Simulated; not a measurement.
# C₃H₅F₃O: one molecule under many settings

How do the results and run time of C₃H₅F₃O respond when the settings are drawn wide?

Program: an electronic-structure code, Gaussian basis. Level of theory: the settings change from run to run. These are calculated values, not measurements.

## Step 1: The relaxed structure

An earlier PBE0-D4 in a triple-zeta def2 set relaxation fixed the geometry.

SMILES `OC(F)(CF)CF`, 12 atoms, charge 0, spin multiplicity 1.

Atoms are counted from 1 here; the program's logs count them from 0.

Bond lengths: O1–C2 1.370 Å, O1–H8 0.965 Å, C2–F3 1.387 Å, C2–C4 1.514 Å, C2–C6 1.519 Å, C4–F5 1.375 Å, C4–H9 1.092 Å, C4–H10 1.092 Å, C6–F7 1.382 Å, C6–H11 1.090 Å, C6–H12 1.093 Å. Angles: C2–O1–H8 107.9°, O1–C2–F3 109.6°, O1–C2–C4 107.0°, O1–C2–C6 112.1°, F3–C2–C4 108.2°, F3–C2–C6 107.0°, C4–C2–C6 112.8°, C2–C4–F5 109.9°, C2–C4–H9 109.8°, C2–C4–H10 108.8°, F5–C4–H9 108.9°, F5–C4–H10 109.3°, H9–C4–H10 110.1°, C2–C6–F7 108.2°, C2–C6–H11 110.7°, C2–C6–H12 110.2°, F7–C6–H11 108.9°, F7–C6–H12 108.2° and more.

## Step 2: LC-wPBE/def2-TZVP

Set apart from the defaults: unrestricted orbitals, coordinates scaled by 0.92, high accuracy.

Input file in.yaml:

```yaml
crystal:
  periodic: [false, false, false]
  atoms:
    - {symbol: O, position_ang: [-0.160051, -1.453618, 0.273558]}
    - {symbol: C, position_ang: [-0.201511, -0.287111, -0.201373]}
    - {symbol: F, position_ang: [-0.724314, -0.317052, -1.364560]}
    - {symbol: C, position_ang: [-1.032327, 0.460997, 0.629471]}
    - {symbol: F, position_ang: [-1.036288, 1.670793, 0.258724]}
    - {symbol: C, position_ang: [1.072551, 0.271311, -0.339073]}
    - {symbol: F, position_ang: [1.828665, -0.592892, -0.885218]}
    - {symbol: H, position_ang: [0.496874, -1.891198, -0.132930]}
    - {symbol: H, position_ang: [-0.701150, 0.411712, 1.576965]}
    - {symbol: H, position_ang: [-1.965431, 0.093066, 0.570857]}
    - {symbol: H, position_ang: [1.040300, 1.088359, -0.919015]}
    - {symbol: H, position_ang: [1.453523, 0.494943, 0.563965]}
basis:
  gaussian: {orbitals: def2-TZVP}
magnetization: {spin_polarized: true, initial_magnetization: 0}
hamiltonian: {xc: {name: LC-wPBE}}
accuracy: high
output: {forces: true}
```

On the command line:

```bash
> dft run in.yaml --threads 4 --pin off --events-out ev --progress --plain --max-ram 11315MiB
```

Standard output (excerpt; [...] marks lines left out):

```text
Functional definition: LC-wPBE
  name "LC-wPBE"
  cite "Vydrov & Scuseria, J. Chem. Phys. 125, 234109 (2006) doi:10.1063/1.2409292"
  cite "Heyd & Scuseria, J. Chem. Phys. 120, 7274 (2004) doi:10.1063/1.1668634"
  cite "Ernzerhof & Perdew, J. Chem. Phys. 109, 3313 (1998) doi:10.1063/1.476928"
  cite "Perdew, Burke & Ernzerhof, Phys. Rev. Lett. 77, 3865 (1996) doi:10.1103/PhysRevLett.77.3865"
  parent pbe
[...]
4502 factors; integrals over basis functions are off by at most 5.1e-9 eV
657 factors; integrals over basis functions are off by at most 6.1e-9 eV
[...]
mean field -13385.47170290 eV, -491.9070120830 hartree, gradient 3.3e-8 eV, S^2 0.000000; 0 other end points of the search recorded, 0 dependent functions left out
[...]
reference -13385.47170290 eV, -491.9070120830 hartree; 29, 29 occupied and 218, 218 virtual orbitals, 4502 factors
Total energy: -13385.47170290 eV, -491.9070120830 hartree
Atom 0 at    -0.160051    -1.453618     0.273558 Å, force    -2.986639    -4.392255     4.888195 eV/Å
Atom 1 at    -0.201511    -0.287111    -0.201373 Å, force    -0.172909     1.724115     0.727383 eV/Å
Atom 2 at    -0.724314    -0.317052    -1.364560 Å, force    -2.796279    -0.100217    -6.348984 eV/Å
Atom 3 at    -1.032327     0.460997     0.629471 Å, force    -0.607788    -0.759641     1.482605 eV/Å
Atom 4 at    -1.036288     1.670793     0.258724 Å, force    -0.263768     6.607153    -1.842545 eV/Å
Atom 5 at     1.072551     0.271311    -0.339073 Å, force     0.249299     1.888131     0.893983 eV/Å
Atom 6 at     1.828665    -0.592892    -0.885218 Å, force     4.111867    -4.297432    -2.922986 eV/Å
Atom 7 at     0.496874    -1.891198    -0.132930 Å, force     3.704698    -3.103214    -2.082692 eV/Å
Atom 8 at    -0.701150     0.411712     1.576965 Å, force     1.168118    -0.428624     3.778832 eV/Å
Atom 9 at    -1.965431     0.093066     0.570857 Å, force    -3.615902    -1.686479    -0.059005 eV/Å
Atom 10 at     1.040300     1.088359    -0.919015 Å, force    -0.190258     3.403331    -2.069500 eV/Å
Atom 11 at     1.453523     0.494943     0.563965 Å, force     1.399560     1.145131     3.554713 eV/Å
Dipole moment:     0.184028    -0.004769     0.259409 e Å
```

It took 20 s on 4 threads of Arm Neoverse V2, shared host; peak memory 2.1 GiB.

Largest force 7.218 eV/Å, dipole 1.53 D, ⟨S²⟩ 0.000.

## Step 3: B2GP-PLYP/aug-cc-pVDZ

Set apart from the defaults: finite nuclei, a point charge of 1.00 e beside it, the search for lower states set to light.

Input file in.yaml:

```yaml
crystal:
  periodic: [false, false, false]
  atoms:
    - {symbol: O, position_ang: [-0.173969, -1.580020, 0.297346]}
    - {symbol: C, position_ang: [-0.219033, -0.312077, -0.218884]}
    - {symbol: F, position_ang: [-0.787297, -0.344622, -1.483218]}
    - {symbol: C, position_ang: [-1.122095, 0.501084, 0.684208]}
    - {symbol: F, position_ang: [-1.126400, 1.816079, 0.281222]}
    - {symbol: C, position_ang: [1.165816, 0.294904, -0.368558]}
    - {symbol: F, position_ang: [1.987679, -0.644448, -0.962194]}
    - {symbol: H, position_ang: [0.540080, -2.055650, -0.144489]}
    - {symbol: H, position_ang: [-0.762119, 0.447513, 1.714093]}
    - {symbol: H, position_ang: [-2.136338, 0.101159, 0.620497]}
    - {symbol: H, position_ang: [1.130761, 1.182999, -0.998929]}
    - {symbol: H, position_ang: [1.579916, 0.537981, 0.613005]}
basis:
  gaussian: {orbitals: aug-cc-pVDZ, nuclear_model: gaussian, point_charges: [{charge: 1.00, position_ang: [6.737, -0.270, -0.681]}]}
hamiltonian: {xc: {name: B2GP-PLYP}}
scf: {lower_state_search: light}
output: {forces: true}
```

Launched as before.

Standard output (excerpt; [...] marks lines left out):

```text
Functional definition: B2GP-PLYP
  name "B2GP-PLYP"
  cite "Karton, Tarnopolsky, Lamère, Schatz & Martin, J. Phys. Chem. A 112, 12868 (2008) doi:10.1021/jp801805p"
  cite "Becke, Phys. Rev. A 38, 3098 (1988) doi:10.1103/PhysRevA.38.3098"
  cite "Lee, Yang & Parr, Phys. Rev. B 37, 785 (1988) doi:10.1103/PhysRevB.37.785"
[...]
1981 factors; integrals over basis functions are off by at most 5.8e-4 eV
[...]
mean field -13364.75206670 eV, -491.1455794970 hartree, gradient 8.9e-6 eV, S^2 0.000000; 0 other end points of the search recorded, 0 dependent functions left out
7 core orbitals not correlated: weight in the atoms' cores, before any rotation towards them, 1.000 or more for the frozen orbitals, at most 0.000 for the correlated occupied ones
reference -13364.75221420 eV, -491.1455849176 hartree; 22, 22 occupied and 177, 177 virtual orbitals, 1981 factors
[...]
Atom 2 at    -0.787297    -0.344622    -1.483218 Å, force    -0.122303     0.003943    -0.507290 eV/Å
Atom 3 at    -1.122095     0.501084     0.684208 Å, force    -0.121835    -0.544318     0.265299 eV/Å
Atom 4 at    -1.126400     1.816079     0.281222 Å, force     0.076346     0.618352    -0.230625 eV/Å
Atom 5 at     1.165816     0.294904    -0.368558 Å, force    -0.569136     0.671107     0.345313 eV/Å
Atom 6 at     1.987679    -0.644448    -0.962194 Å, force     0.753550    -0.607596    -0.404603 eV/Å
Atom 7 at     0.540080    -2.055650    -0.144489 Å, force    -0.076870    -0.127610    -0.026077 eV/Å
Atom 8 at    -0.762119     0.447513     1.714093 Å, force     0.038201     0.015670     0.126946 eV/Å
Atom 9 at    -2.136338     0.101159     0.620497 Å, force    -0.102388    -0.034956    -0.014545 eV/Å
Atom 10 at     1.130761     1.182999    -0.998929 Å, force    -0.010066     0.082938    -0.110204 eV/Å
Atom 11 at     1.579916     0.537981     0.613005 Å, force     0.038085    -0.005032     0.132694 eV/Å
Dipole moment:     0.012120     0.013294     0.395764 e Å
```

It took 14 s on 4 threads of Arm Neoverse V2, shared host; peak memory 0.84 GiB.

Largest force 1.049 eV/Å, dipole 1.90 D.

## Step 4: PBE0/cc-pVDZ

Set apart from the defaults: the search for lower states set to light.

in.yaml, as its differences from that of step 3:

```diff
@@ -16,4 +16,4 @@
 basis:
-  gaussian: {orbitals: aug-cc-pVDZ, nuclear_model: gaussian, point_charges: [{charge: 1.00, position_ang: [6.737, -0.270, -0.681]}]}
-hamiltonian: {xc: {name: B2GP-PLYP}}
+  gaussian: {orbitals: cc-pVDZ}
+hamiltonian: {xc: {name: PBE0}}
 scf: {lower_state_search: light}
```

The command is unchanged.

Standard output (excerpt; [...] marks lines left out):

```text
Functional definition: PBE0
  name "PBE0"
  cite "Adamo & Barone, J. Chem. Phys. 110, 6158 (1999) doi:10.1063/1.478522"
  cite "Perdew, Burke & Ernzerhof, Phys. Rev. Lett. 77, 3865 (1996) doi:10.1103/PhysRevLett.77.3865"
  parent pbe
[...]
1122 factors; integrals over basis functions are off by at most 1.2e-3 eV
[...]
mean field -13376.94482824 eV, -491.5936552188 hartree, gradient 5.5e-5 eV, S^2 0.000000; 0 other end points of the search recorded, 0 dependent functions left out
[...]
reference -13376.94484854 eV, -491.5936559649 hartree; 29, 29 occupied and 94, 94 virtual orbitals, 1122 factors
Total energy: -13376.94484854 eV, -491.5936559649 hartree
Atom 0 at    -0.173969    -1.580020     0.297346 Å, force    -0.188237    -0.016256     0.233222 eV/Å
Atom 1 at    -0.219033    -0.312077    -0.218884 Å, force     0.050824     0.015806     0.055586 eV/Å
Atom 2 at    -0.787297    -0.344622    -1.483218 Å, force    -0.062537     0.013504    -0.149213 eV/Å
Atom 3 at    -1.122095     0.501084     0.684208 Å, force     0.131228     0.063836    -0.193986 eV/Å
Atom 4 at    -1.126400     1.816079     0.281222 Å, force     0.044832     0.137408    -0.071510 eV/Å
Atom 5 at     1.165816     0.294904    -0.368558 Å, force    -0.098725    -0.192122    -0.061805 eV/Å
Atom 6 at     1.987679    -0.644448    -0.962194 Å, force     0.036983    -0.176228    -0.040414 eV/Å
Atom 7 at     0.540080    -2.055650    -0.144489 Å, force     0.206112     0.005738    -0.166250 eV/Å
Atom 8 at    -0.762119     0.447513     1.714093 Å, force     0.080354    -0.062645     0.279780 eV/Å
Atom 9 at    -2.136338     0.101159     0.620497 Å, force    -0.256271    -0.142742    -0.009142 eV/Å
Atom 10 at     1.130761     1.182999    -0.998929 Å, force    -0.044460     0.262366    -0.135540 eV/Å
Atom 11 at     1.579916     0.537981     0.613005 Å, force     0.099899     0.091335     0.259271 eV/Å
Dipole moment:     0.169713    -0.030717     0.333117 e Å
```

Run time: 1.6 s. Hardware: 4 threads of Arm Neoverse V2, shared host.

Largest force 0.300 eV/Å, dipole 1.80 D.

## Step 5: PBE0/cc-pVTZ-DK

This run has atoms shaken by 0.03 Å.

Input file in.yaml:

```yaml
crystal:
  periodic: [false, false, false]
  atoms:
    - {symbol: O, position_ang: [-0.234548, -1.618226, 0.308594]}
    - {symbol: C, position_ang: [-0.209655, -0.312691, -0.215363]}
    - {symbol: F, position_ang: [-0.811333, -0.344346, -1.538120]}
    - {symbol: C, position_ang: [-1.092683, 0.521116, 0.667349]}
    - {symbol: F, position_ang: [-1.044153, 1.834146, 0.311072]}
    - {symbol: C, position_ang: [1.212622, 0.295922, -0.392829]}
    - {symbol: F, position_ang: [1.932561, -0.695651, -0.920834]}
    - {symbol: H, position_ang: [0.497468, -2.023742, -0.179139]}
    - {symbol: H, position_ang: [-0.781351, 0.485758, 1.677052]}
    - {symbol: H, position_ang: [-2.210748, 0.103246, 0.602695]}
    - {symbol: H, position_ang: [1.090199, 1.163534, -1.012797]}
    - {symbol: H, position_ang: [1.625195, 0.562512, 0.621036]}
basis:
  gaussian: {orbitals: cc-pVTZ-DK}
hamiltonian: {xc: {name: PBE0}}
output: {forces: true}
```

The command is unchanged.

Standard output (excerpt; [...] marks lines left out):

```text
Functional definition: PBE0
  name "PBE0"
  cite "Adamo & Barone, J. Chem. Phys. 110, 6158 (1999) doi:10.1063/1.478522"
  cite "Perdew, Burke & Ernzerhof, Phys. Rev. Lett. 77, 3865 (1996) doi:10.1103/PhysRevLett.77.3865"
  parent pbe
[...]
1427 factors; their error is unknown
[...]
mean field -13390.78225522 eV, -492.1021712809 hartree, gradient 1.8e-5 eV, S^2 0.000000; 0 other end points of the search recorded, 0 dependent functions left out
[...]
reference -13390.78227910 eV, -492.1021721588 hartree; 29, 29 occupied and 251, 251 virtual orbitals, 1427 factors
Total energy: -13390.78227910 eV, -492.1021721588 hartree
Relativity: scalar
Atom 0 at    -0.234548    -1.618226     0.308594 Å, force     0.829395     1.607110    -1.119778 eV/Å
Atom 1 at    -0.209655    -0.312691    -0.215363 Å, force    -0.926895    -0.406468    -0.433946 eV/Å
Atom 2 at    -0.811333    -0.344346    -1.538120 Å, force     0.904199     0.084707     1.583373 eV/Å
Atom 3 at    -1.092683     0.521116     0.667349 Å, force    -2.803257    -0.880967    -0.792080 eV/Å
Atom 4 at    -1.044153     1.834146     0.311072 Å, force    -0.120548     0.430993    -0.453753 eV/Å
Atom 5 at     1.212622     0.295922    -0.392829 Å, force    -2.056324    -0.404244     2.182197 eV/Å
Atom 6 at     1.932561    -0.695651    -0.920834 Å, force     1.442715    -0.726958    -0.986290 eV/Å
Atom 7 at     0.497468    -2.023742    -0.179139 Å, force    -0.168346    -0.455926     0.300997 eV/Å
Atom 8 at    -0.781351     0.485758     1.677052 Å, force     0.438753    -0.439468     1.186525 eV/Å
Atom 9 at    -2.210748     0.103246     0.602695 Å, force     2.363240     0.955586     0.020555 eV/Å
Atom 10 at     1.090199     1.163534    -1.012797 Å, force     0.422032     0.365782    -0.540675 eV/Å
Atom 11 at     1.625195     0.562512     0.621036 Å, force    -0.324965    -0.130148    -0.947125 eV/Å
Dipole moment:     0.260317     0.032402     0.334993 e Å
```

Run time: 4.5 s. Hardware: 4 threads of Arm Neoverse V2, shared host; peak memory 0.87 GiB.

Largest force 3.043 eV/Å, dipole 2.04 D.

(Part 1 of 2 ends here.)
